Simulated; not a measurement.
# AlBFGaH₇NSi: a spread of methods and bases

How do the results and run time of AlBFGaH₇NSi respond when the settings are drawn wide?

Method: the settings change from run to run; program: unnamed code, Gaussian basis.

## 1. The molecule

The structure was relaxed beforehand with PBE0-D4 in a triple-zeta def2 set.

13 atoms, charge 0, spin multiplicity 1.

Atoms are counted from 1 here; the program's logs count them from 0.

Bond lengths: B1–N2 1.416 Å, B1–H7 1.205 Å, B1–H8 1.198 Å, N2–Si3 1.734 Å, N2–Al4 1.826 Å, Si3–H9 1.523 Å, Si3–H10 1.482 Å, Si3–H11 1.482 Å, Al4–F5 1.648 Å, Al4–Ga6 2.486 Å, Ga6–H12 1.573 Å, Ga6–H13 1.572 Å. Angles: N2–B1–H7 120.0°, N2–B1–H8 120.1°, H7–B1–H8 119.9°, B1–N2–Si3 119.1°, B1–N2–Al4 125.6°, Si3–N2–Al4 115.3°, N2–Si3–H9 107.2°, N2–Si3–H10 113.4°, N2–Si3–H11 113.4°, H9–Si3–H10 105.6°, H9–Si3–H11 105.6°, H10–Si3–H11 111.0°, N2–Al4–F5 118.0°, N2–Al4–Ga6 105.9°, F5–Al4–Ga6 136.1°, Al4–Ga6–H12 120.9°, Al4–Ga6–H13 121.0°, H12–Ga6–H13 118.1°.

## 2. CCSD(T)/def2-mTZVP

in.yaml

```yaml
crystal:
  periodic: [false, false, false]
  atoms:
    - {symbol: B, position_ang: [0.099265, -2.164904, -0.897597]}
    - {symbol: N, position_ang: [-0.019515, -0.846266, -0.395838]}
    - {symbol: Si, position_ang: [1.141154, -0.274981, 0.758212]}
    - {symbol: Al, position_ang: [-1.316072, 0.353165, -0.858109]}
    - {symbol: F, position_ang: [-2.454570, -0.121153, -1.951305]}
    - {symbol: Ga, position_ang: [-0.832350, 2.415481, 0.443812]}
    - {symbol: H, position_ang: [0.998076, -2.874113, -0.521950]}
    - {symbol: H, position_ang: [-0.693478, -2.577034, -1.696042]}
    - {symbol: H, position_ang: [0.756774, 1.155886, 1.112430]}
    - {symbol: H, position_ang: [2.518400, -0.195169, 0.217431]}
    - {symbol: H, position_ang: [1.116562, -1.022976, 2.037032]}
    - {symbol: H, position_ang: [0.121983, 3.526580, -0.128460]}
    - {symbol: H, position_ang: [-1.436230, 2.625483, 1.880393]}
basis:
  gaussian: {orbitals: def2-mTZVP}
hamiltonian: {xc: {name: HF}}
correlation: {method: ccsd_t}
```

Started as:

```
> dft run in.yaml --threads 2 --pin off --events-out ev --progress --plain --max-ram 32768MiB --backend cuda --devices 0, --max-vram 18GiB
```

What it wrote:

```text
Functional definition: HF
  name "HF"
  cite "Fock, Z. Phys. 61, 126 (1930) doi:10.1007/BF01340294"
  parent pbe
  exchange = exact_x
  correlation = 0
1435 factors; integrals over basis functions are off by at most 1.0e-3 eV
mean field evaluation 1: about -71749.0866 eV, gradient 5.1e1 eV
mean field evaluation 2: about -71749.1751 eV, gradient 5.1e1 eV
mean field evaluation 4: about -71755.2047 eV, gradient 4.3e0 eV
mean field evaluation 8: about -71755.3029 eV, gradient 3.8e-1 eV
mean field evaluation 16: about -71749.0865 eV, gradient 5.1e1 eV
mean field -71755.30363225 eV, -2636.9587709933 hartree, gradient 1.3e-6 eV, S^2 0.000000; 0 other end points of the search recorded, 0 dependent functions left out
22 core orbitals not correlated: weight in the atoms' cores, before any rotation towards them, 1.000 or more for the frozen orbitals, at most 0.000 for the correlated occupied ones
reference -71755.30363225 eV, -2636.9587709933 hartree; 21, 21 occupied and 115, 115 virtual orbitals, 1435 factors
second order -20.77313262 eV of doubles, -0.00000000 eV of singles
cycle   1  -20.93226751 eV  change   -1.6e-1 eV  update   1.4e-1
cycle   2  -21.74057126 eV  change   -8.1e-1 eV  update   4.4e-2
cycle   3  -21.91146229 eV  change   -1.7e-1 eV  update   2.3e-2
cycle   4  -21.89677576 eV  change    1.5e-2 eV  update   5.5e-3
cycle   5  -21.89502342 eV  change    1.8e-3 eV  update   2.6e-3
cycle   6  -21.89583121 eV  change   -8.1e-4 eV  update   8.5e-4
cycle   7  -21.89537572 eV  change    4.6e-4 eV  update   3.3e-4
cycle   8  -21.89527004 eV  change    1.1e-4 eV  update   1.1e-4
cycle   9  -21.89533373 eV  change   -6.4e-5 eV  update   4.9e-5
cycle  10  -21.89535739 eV  change   -2.4e-5 eV  update   1.7e-5
perturbative correction -0.76097135 eV, -0.0279651814 hartree
Total energy: -71777.95996099 eV, -2637.7913757177 hartree
```

Run time: 11 s. Hardware: 1 × H100 (card shared with other runs) with 2 threads of AMD EPYC 7R13, shared host; peak host memory 0.8 GiB.

T1 0.015.

## 3. HF/def2-mTZVPP

Changes to in.yaml since step 2:

```diff
@@ -17,4 +17,4 @@
 basis:
-  gaussian: {orbitals: def2-mTZVP}
+  gaussian: {orbitals: def2-mTZVPP}
 hamiltonian: {xc: {name: HF}}
-correlation: {method: ccsd_t}
+output: {forces: true}
```

Started as:

```
> dft run in.yaml --threads 2 --pin off --events-out ev --progress --plain --max-ram 32768MiB --backend cpu
```

What it wrote, shortened:

```text
Functional definition: HF
  name "HF"
  cite "Fock, Z. Phys. 61, 126 (1930) doi:10.1007/BF01340294"
  parent pbe
[...]
1712 factors; integrals over basis functions are off by at most 1.4e-3 eV
[...]
mean field -71755.71217487 eV, -2636.9737846579 hartree, gradient 8.7e-5 eV, S^2 0.000000; 0 other end points of the search recorded, 0 dependent functions left out
[...]
reference -71755.71217487 eV, -2636.9737846579 hartree; 43, 43 occupied and 144, 144 virtual orbitals, 1712 factors
Total energy: -71755.71217487 eV, -2636.9737846579 hartree
Atom 0 at     0.099265    -2.164904    -0.897597 Å, force    -0.049453    -0.092331    -0.079934 eV/Å
Atom 1 at    -0.019515    -0.846266    -0.395838 Å, force     0.050076     0.212194     0.134921 eV/Å
Atom 2 at     1.141154    -0.274981     0.758212 Å, force     0.126134     0.050218     0.118958 eV/Å
Atom 3 at    -1.316072     0.353165    -0.858109 Å, force    -0.216554    -0.454927    -0.371858 eV/Å
Atom 4 at    -2.454570    -0.121153    -1.951305 Å, force     0.209344     0.057766     0.187600 eV/Å
Atom 5 at    -0.832350     2.415481     0.443812 Å, force    -0.202365     0.442917     0.041969 eV/Å
Atom 6 at     0.998076    -2.874113    -0.521950 Å, force    -0.154829     0.059138    -0.093149 eV/Å
Atom 7 at    -0.693478    -2.577034    -1.696042 Å, force     0.162315    -0.000979     0.125094 eV/Å
Atom 8 at     0.756774     1.155886     1.112430 Å, force     0.248602    -0.451742    -0.011790 eV/Å
Atom 9 at     2.518400    -0.195169     0.217431 Å, force    -0.214142    -0.042929     0.106188 eV/Å
Atom 10 at     1.116562    -1.022976     2.037032 Å, force     0.033741     0.104724    -0.216303 eV/Å
Atom 11 at     0.121983     3.526580    -0.128460 Å, force     0.045662     0.082251    -0.025057 eV/Å
Atom 12 at    -1.436230     2.625483     1.880393 Å, force    -0.038533     0.033702     0.083362 eV/Å
Dipole moment:     0.246113     0.010571     0.195145 e Å
```

It took 4.3 s on 2 threads of AMD EPYC 7R13, shared host; peak memory 0.55 GiB.

Largest force 0.626 eV/Å, dipole 1.51 D.

## 4. r2SCANh/STO-3G

Options: the search for lower states set to light.

Changes to in.yaml since step 3:

```diff
@@ -17,4 +17,5 @@
 basis:
-  gaussian: {orbitals: def2-mTZVPP}
-hamiltonian: {xc: {name: HF}}
+  gaussian: {orbitals: STO-3G}
+hamiltonian: {xc: {name: r2SCANh}}
+scf: {lower_state_search: light}
 output: {forces: true}
```

Launched as before.

What it wrote, shortened:

```text
Functional definition: r2SCANh
  name "r2SCANh"
  cite "Bursch, Neugebauer, Ehlert & Grimme, J. Chem. Phys. 156, 134105 (2022) doi:10.1063/5.0086040"
  cite "Furness, Kaplan, Ning, Perdew & Sun, J. Phys. Chem. Lett. 11, 8208 (2020) doi:10.1021/acs.jpclett.0c02405"
  cite "Furness, Kaplan, Ning, Perdew & Sun, J. Phys. Chem. Lett. 11, 9248 (2020) doi:10.1021/acs.jpclett.0c03077"
  parent r2scan
[...]
677 factors; integrals over basis functions are off by at most 1.0e-4 eV
[...]
mean field -70998.25448112 eV, -2609.1377278358 hartree, gradient 5.8e-6 eV, S^2 0.000000; 6 other end points of the search recorded, 0 dependent functions left out
[...]
reference -70998.25448840 eV, -2609.1377281032 hartree; 43, 43 occupied and 15, 15 virtual orbitals, 677 factors
Total energy: -70998.25448840 eV, -2609.1377281032 hartree
[...]
Atom 3 at    -1.316072     0.353165    -0.858109 Å, force    -0.010761     0.679508     0.296907 eV/Å
Atom 4 at    -2.454570    -0.121153    -1.951305 Å, force     0.775504     0.365439     0.763616 eV/Å
Atom 5 at    -0.832350     2.415481     0.443812 Å, force     0.251601     0.972810     0.635032 eV/Å
Atom 6 at     0.998076    -2.874113    -0.521950 Å, force    -0.703410     0.475551    -0.329653 eV/Å
Atom 7 at    -0.693478    -2.577034    -1.696042 Å, force     0.497064     0.288014     0.513906 eV/Å
Atom 8 at     0.756774     1.155886     1.112430 Å, force    -0.220514    -0.221873    -0.274795 eV/Å
Atom 9 at     2.518400    -0.195169     0.217431 Å, force    -0.791189    -0.083327     0.327352 eV/Å
Atom 10 at     1.116562    -1.022976     2.037032 Å, force     0.043088     0.409525    -0.754367 eV/Å
Atom 11 at     0.121983     3.526580    -0.128460 Å, force    -1.829803    -2.219030     1.287470 eV/Å
Atom 12 at    -1.436230     2.625483     1.880393 Å, force     1.355221    -0.375841    -2.821476 eV/Å
Dipole moment:     0.087477     0.047118     0.089050 e Å
```

Wall time 8 s (2 threads of AMD EPYC 7R13, shared host).

Largest force 3.153 eV/Å, dipole 0.64 D.

## 5. wB97X/def2-TZVP

Changes to in.yaml since step 4:

```diff
@@ -17,5 +17,4 @@
 basis:
-  gaussian: {orbitals: STO-3G}
-hamiltonian: {xc: {name: r2SCANh}}
-scf: {lower_state_search: light}
+  gaussian: {orbitals: def2-TZVP}
+hamiltonian: {xc: {name: wB97X}}
 output: {forces: true}
```

Same command.

What it wrote, shortened:

```text
Functional definition: wB97X
  name "wB97X"
  cite "Chai & Head-Gordon, J. Chem. Phys. 128, 084106 (2008) doi:10.1063/1.2834918"
  cite "Becke, J. Chem. Phys. 107, 8554 (1997) doi:10.1063/1.475007"
[...]
  # The coefficients of nought are those of the uniform gas.
[...]
      + exact_x_lr(omega)
[...]
      + integral(e_c_pw_opposite_spin*poly(b97_u_opposite, 1, cos1, cos2, cos3, cos4))
1702 factors; their error is unknown
446 factors; integrals over basis functions are off by at most 1.3e-5 eV
[...]
mean field -71856.08353273 eV, -2640.6623640250 hartree, gradient 8.5e-5 eV, S^2 0.000000; 0 other end points of the search recorded, 0 dependent functions left out
[...]
reference -71856.08348283 eV, -2640.6623621914 hartree; 43, 43 occupied and 214, 214 virtual orbitals, 1702 factors
Total energy: -71856.08348283 eV, -2640.6623621914 hartree
[...]
Atom 3 at    -1.316072     0.353165    -0.858109 Å, force     0.071083    -0.001772     0.054411 eV/Å
Atom 4 at    -2.454570    -0.121153    -1.951305 Å, force    -0.060981    -0.028081    -0.059931 eV/Å
Atom 5 at    -0.832350     2.415481     0.443812 Å, force    -0.081987     0.104200    -0.017166 eV/Å
Atom 6 at     0.998076    -2.874113    -0.521950 Å, force     0.007325    -0.011322     0.000613 eV/Å
Atom 7 at    -0.693478    -2.577034    -1.696042 Å, force    -0.004948    -0.013343    -0.009824 eV/Å
Atom 8 at     0.756774     1.155886     1.112430 Å, force     0.094739    -0.157777     0.002344 eV/Å
Atom 9 at     2.518400    -0.195169     0.217431 Å, force    -0.065382    -0.019422     0.031001 eV/Å
Atom 10 at     1.116562    -1.022976     2.037032 Å, force     0.011035     0.026689    -0.068723 eV/Å
Atom 11 at     0.121983     3.526580    -0.128460 Å, force    -0.045619    -0.045452     0.034392 eV/Å
Atom 12 at    -1.436230     2.625483     1.880393 Å, force     0.031696    -0.000728    -0.065305 eV/Å
Dipole moment:     0.220382     0.044184     0.190476 e Å
```

Wall time 21 s (2 threads of AMD EPYC 7R13, shared host); peak memory 1.3 GiB.

Largest force 0.190 eV/Å, dipole 1.42 D.

## 6. wB97X/ANO-RCC-VTZP

Changes to in.yaml since step 5:

```diff
@@ -17,3 +17,3 @@
 basis:
-  gaussian: {orbitals: def2-TZVP}
+  gaussian: {orbitals: ANO-RCC-VTZP}
 hamiltonian: {xc: {name: wB97X}}
```

Started as:

```
> dft run in.yaml --threads 2 --pin off --events-out ev --progress --plain --max-ram 32768MiB --backend cuda --devices 0, --max-vram 18GiB
```

What it wrote, shortened:

```text
Functional definition: wB97X
  name "wB97X"
  cite "Chai & Head-Gordon, J. Chem. Phys. 128, 084106 (2008) doi:10.1063/1.2834918"
  cite "Becke, J. Chem. Phys. 107, 8554 (1997) doi:10.1063/1.475007"
[...]
  # The coefficients of nought are those of the uniform gas.
[...]
      + exact_x_lr(omega)
[...]
      + integral(e_c_pw_opposite_spin*poly(b97_u_opposite, 1, cos1, cos2, cos3, cos4))
2344 factors; their error is unknown
565 factors; integrals over basis functions are off by at most 8.5e-6 eV
[...]
mean field -72406.99130073 eV, -2660.9078510805 hartree, gradient 7.4e-5 eV, S^2 0.000000; 0 other end points of the search recorded, 0 dependent functions left out
[...]
reference -72406.99123411 eV, -2660.9078486323 hartree; 43, 43 occupied and 256, 256 virtual orbitals, 2344 factors
Total energy: -72406.99123411 eV, -2660.9078486323 hartree
Relativity: scalar
[...]
Atom 3 at    -1.316072     0.353165    -0.858109 Å, force     0.216009     0.140477     0.230433 eV/Å
Atom 4 at    -2.454570    -0.121153    -1.951305 Å, force    -0.193756    -0.078901    -0.185396 eV/Å
Atom 5 at    -0.832350     2.415481     0.443812 Å, force    -0.077073     0.218327     0.037871 eV/Å
Atom 6 at     0.998076    -2.874113    -0.521950 Å, force    -0.013196     0.005759    -0.007561 eV/Å
Atom 7 at    -0.693478    -2.577034    -1.696042 Å, force     0.012696    -0.001951     0.008953 eV/Å
Atom 8 at     0.756774     1.155886     1.112430 Å, force     0.100971    -0.176422    -0.001326 eV/Å
Atom 9 at     2.518400    -0.195169     0.217431 Å, force    -0.067422    -0.026111     0.026895 eV/Å
Atom 10 at     1.116562    -1.022976     2.037032 Å, force     0.009444     0.020274    -0.073411 eV/Å
Atom 11 at     0.121983     3.526580    -0.128460 Å, force    -0.178726    -0.206220     0.119905 eV/Å
Atom 12 at    -1.436230     2.625483     1.880393 Å, force     0.123068    -0.031696    -0.269253 eV/Å
Dipole moment:     0.230501     0.061206     0.205953 e Å
```

Wall time 26 s (1 × H100 (card shared with other runs) with 2 threads of AMD EPYC 7R13, shared host); peak host memory 1.4 GiB.

Largest force 0.346 eV/Å, dipole 1.51 D.

(Continued in part 2 of 2.)
